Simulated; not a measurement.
# BH3Br (doublet): correlated methods under varied settings at distance Br1–H2 along a hydrogen transfer = 1.421 Å

Aim: run BH3Br (doublet) at one geometry under a spread of methods and options, and see what each costs and gives.

The runs use an electronic-structure code, Gaussian basis; the settings change from run to run.

16 further runs of the same task are left out: 9 for a known fault of the program, 1 for a mislabelled method, 6 that didn't finish.

## Step 1: The system

The geometry derives from fragments relaxed apart (PBE0/def2-TZVP) and kept rigid, so it is no stationary point. A hydrogen atom is moved between rigid fragments. No spin-orbit coupling is included. The filled d shell of Br may be among the frozen orbitals whatever the setting's name suggests; the logs give the count.

5 atoms, charge 0, spin multiplicity 2.

Atoms are counted from 1 here; the program's logs count them from 0.

Bond lengths: Br1–H2 1.421 Å, B3–H4 1.191 Å, B3–H5 1.191 Å. Angles: H4–B3–H5 129.4°.

## Step 2: MP2 on ROHF/STO-3G

The input, in.yaml:

```yaml
crystal:
  periodic: [false, false, false]
  atoms:
    - {symbol: Br, position_ang: [-0.427154, 0.000000, 0.000000]}
    - {symbol: H, position_ang: [0.993446, 0.000000, 0.000000]}
    - {symbol: B, position_ang: [2.502846, 0.000000, 0.000000]}
    - {symbol: H, position_ang: [3.011920, 0.000000, 1.077008]}
    - {symbol: H, position_ang: [3.011920, 0.000000, -1.077008]}
basis:
  gaussian: {orbitals: STO-3G, fitting: {mean_field: def2-universal-jkfit}}
magnetization: {spin_polarized: false, initial_magnetization: 1}
hamiltonian: {pseudopotentials: {relativity: none}}
correlation: {method: mp2, electrons: outside_noble_gas}
```

The run is started by

```sh
dft run in.yaml --threads 1 --pin off --events-out ev --progress --plain --max-ram 2393MiB
```

What it wrote:

```text
Functional definition: HF
  name "HF"
  cite "Fock, Z. Phys. 61, 126 (1930) doi:10.1007/BF01340294"
  parent pbe
  exchange = exact_x
  correlation = 0
395 factors; integrals over basis functions are off by at most 1.8e-2 eV
mean field evaluation 1: about -69948.7668 eV, gradient 1.4e1 eV
mean field evaluation 2: about -69950.2366 eV, gradient 3.5e0 eV
mean field evaluation 4: about -69950.3234 eV, gradient 1.6e-1 eV
mean field -69950.32405285 eV, -2570.6269949098 hartree, gradient 1.4e-6 eV, S^2 0.750000; 0 other end points of the search recorded, 0 dependent functions left out
mean field evaluation 8: about -69948.7718 eV, gradient 1.1e1 eV
15 core orbitals not correlated: weight in the atoms' cores, before any rotation towards them, 0.999 or more for the frozen orbitals, at most 0.000 for the correlated occupied ones
reference -69950.32405285 eV, -2570.6269949098 hartree; 7, 6 occupied and 4, 5 virtual orbitals, 395 factors
second order -1.09398966 eV of doubles, -0.06073191 eV of singles
Total energy: -69951.47877443 eV, -2570.6694301449 hartree
```

Wall time 0.21 s (1 thread of Intel Xeon 6975P-C, shared host).

## Step 3: MP2 on UHF/6-31G*

in.yaml, as its differences from that of step 2:

```diff
@@ -9,5 +9,6 @@
 basis:
-  gaussian: {orbitals: STO-3G, fitting: {mean_field: def2-universal-jkfit}}
-magnetization: {spin_polarized: false, initial_magnetization: 1}
-hamiltonian: {pseudopotentials: {relativity: none}}
+  gaussian: {orbitals: "6-31G*"}
+magnetization: {spin_polarized: true, initial_magnetization: 1}
 correlation: {method: mp2, electrons: outside_noble_gas}
+scf: {lower_state_search: off}
+output: {forces: true}
```

Launched as before.

What it wrote, cut to the lines that bear on the results:

```text
Functional definition: HF
  name "HF"
  cite "Fock, Z. Phys. 61, 126 (1930) doi:10.1007/BF01340294"
  parent pbe
[...]
566 factors; integrals over basis functions are off by at most 8.4e-4 eV
[...]
mean field -70706.61741748 eV, -2598.4202634259 hartree, gradient 1.4e-6 eV, S^2 0.769222; 0 other end points of the search recorded, 0 dependent functions left out
15 core orbitals not correlated: weight in the atoms' cores, before any rotation towards them, 1.000 or more for the frozen orbitals, at most 0.000 for the correlated occupied ones
reference -70706.61741748 eV, -2598.4202634259 hartree; 7, 6 occupied and 34, 35 virtual orbitals, 566 factors
second order -4.96286601 eV of doubles, -0.00000000 eV of singles
[...]
Total energy: -70711.58028349 eV, -2598.6026453877 hartree
Atom 0 at    -0.427154     0.000000     0.000000 Å, force    -3.960336    -0.000000    -0.000000 eV/Å
Atom 1 at     0.993446     0.000000     0.000000 Å, force     3.314592     0.000000     0.000000 eV/Å
Atom 2 at     2.502846     0.000000     0.000000 Å, force     0.791211     0.000000     0.000000 eV/Å
Atom 3 at     3.011920     0.000000     1.077008 Å, force    -0.072734    -0.000000    -0.124247 eV/Å
Atom 4 at     3.011920     0.000000    -1.077008 Å, force    -0.072734    -0.000000     0.124247 eV/Å
Dipole moment:     0.580606    -0.000000     0.000000 e Å
Checks for a lower state left out: starts, cluster_reference, orbital_swaps, neighbouring_geometries, increment
```

Wall time 1.1 s (1 thread of Intel Xeon 6975P-C, shared host).

From the report: ⟨S²⟩ of the determinant 0.769 (pure doublet: 0.75).

## Step 4: CASSCF(5,5)/6-31G

in.yaml, as its differences from that of step 3:

```diff
@@ -9,6 +9,4 @@
 basis:
-  gaussian: {orbitals: "6-31G*"}
-magnetization: {spin_polarized: true, initial_magnetization: 1}
-correlation: {method: mp2, electrons: outside_noble_gas}
-scf: {lower_state_search: off}
-output: {forces: true}
+  gaussian: {orbitals: 6-31G}
+magnetization: {spin_polarized: false, initial_magnetization: 1}
+correlation: {active_space: {window: {electrons: 5, orbitals: 5}}}
```

The command is unchanged.

What it wrote:

```text
Functional definition: HF
  name "HF"
  cite "Fock, Z. Phys. 61, 126 (1930) doi:10.1007/BF01340294"
  parent pbe
  exchange = exact_x
  correlation = 0
481 factors; integrals over basis functions are off by at most 5.7e-4 eV
mean field evaluation 1: about -70703.6323 eV, gradient 1.3e1 eV
mean field evaluation 2: about -70703.6312 eV, gradient 1.3e1 eV
mean field evaluation 4: about -70704.6462 eV, gradient 1.9e0 eV
mean field evaluation 8: about -70704.6591 eV, gradient 1.1e-1 eV
mean field -70704.65936296 eV, -2598.3483062494 hartree, gradient 7.2e-6 eV, S^2 0.750000; 0 other end points of the search recorded, 0 dependent functions left out
reference -70704.65936296 eV, -2598.3483062494 hartree; 22, 21 occupied and 22, 23 virtual orbitals, 481 factors
state -70705.57192915 eV, -2598.3818424383 hartree
Total energy: -70705.57192915 eV, -2598.3818424383 hartree
```

Run time: 1.5 s. Hardware: 1 thread of Intel Xeon 6975P-C, shared host.

From the report: 100 determinants; active occupations 1.98, 1.98, 1.00, 0.02, 0.02.

## Step 5: BCCD(T) on ROHF/def2-SVP

in.yaml, as its differences from that of step 4:

```diff
@@ -9,4 +9,7 @@
 basis:
-  gaussian: {orbitals: 6-31G}
+  gaussian: {orbitals: def2-SVP}
 magnetization: {spin_polarized: false, initial_magnetization: 1}
-correlation: {active_space: {window: {electrons: 5, orbitals: 5}}}
+correlation: {method: bccd_t, electrons: outside_noble_gas}
+accuracy: high
+scf: {lower_state_search: light}
+output: {forces: true}
```

The command is unchanged.

What it wrote, cut to the lines that bear on the results:

```text
Functional definition: HF
  name "HF"
  cite "Fock, Z. Phys. 61, 126 (1930) doi:10.1007/BF01340294"
  parent pbe
[...]
1151 factors; integrals over basis functions are off by at most 5.7e-9 eV
[...]
mean field -70705.93359497 eV, -2598.3951334120 hartree, gradient 2.1e-8 eV, S^2 0.750000; 1 other end points of the search recorded, 0 dependent functions left out
determinant -70705.93359497 eV, -2598.3951334120 hartree, with singles and doubles -70712.66725184 eV, -2598.6425907376 hartree
determinant -70704.47554284 eV, -2598.3415509845 hartree, with singles and doubles -70711.33387568 eV, -2598.5935900675 hartree
15 core orbitals not correlated: weight in the atoms' cores, before any rotation towards them, 1.000 or more for the frozen orbitals, at most 0.000 for the correlated occupied ones
reference -70705.93359497 eV, -2598.3951334120 hartree; 7, 6 occupied and 39, 40 virtual orbitals, 1151 factors
second order -5.76682557 eV of doubles, -0.08025593 eV of singles
cycle   1  -6.73548614 eV  change   -1.8e-3 eV  update   5.3e-3
[...]
cycle  20  -6.73279642 eV  change  -9.0e-10 eV  update  8.0e-10
perturbative correction -0.13899857 eV, -0.0051081031 hartree
[...]
Total energy: -70712.80538996 eV, -2598.6476672200 hartree
Atom 0 at    -0.427154     0.000000     0.000000 Å, force    -3.638074     0.000000     0.000000 eV/Å
Atom 1 at     0.993446     0.000000     0.000000 Å, force     3.023208    -0.000000     0.000000 eV/Å
Atom 2 at     2.502846     0.000000     0.000000 Å, force     0.374217    -0.000000    -0.000000 eV/Å
Atom 3 at     3.011920     0.000000     1.077008 Å, force     0.120324     0.000000     0.193634 eV/Å
Atom 4 at     3.011920     0.000000    -1.077008 Å, force     0.120324     0.000000    -0.193634 eV/Å
Dipole moment:     0.460205     0.000000     0.000000 e Å
```

Wall time 17 s (1 thread of Intel Xeon 6975P-C, shared host); peak memory 0.5 GiB.

From the report: correlation -6.8718 eV; largest double amplitude 0.04.

## Step 6: The runs in one table

| level | correlated | functions | energy (eV) | time |
| --- | --- | --- | --- | --- |
| MP2 on ROHF/STO-3G | outside noble gas | 26 | -69951.4788 | 0.21 s |
| MP2 on UHF/6-31G* | outside noble gas | 56 | -70711.5803 | 1.1 s |
| CASSCF(5,5)/6-31G |  | 44 | -70705.5719 | 1.5 s |
| BCCD(T) on ROHF/def2-SVP | outside noble gas | 61 | -70712.8054 | 17 s |

## Step 7: Outcome

| quantity | value |
| --- | --- |
| runs | 4 |
| quickest | MP2 on ROHF/STO-3G, 0.21 s |
| slowest | BCCD(T) on ROHF/def2-SVP, 17 s |

**Reading.** Total energies in different bases, with other cores or another treatment of relativity can't be set against each other. BCCD(T) on ROHF/def2-SVP took 79 times as long as MP2 on ROHF/STO-3G; the jobs differ in more than the method.
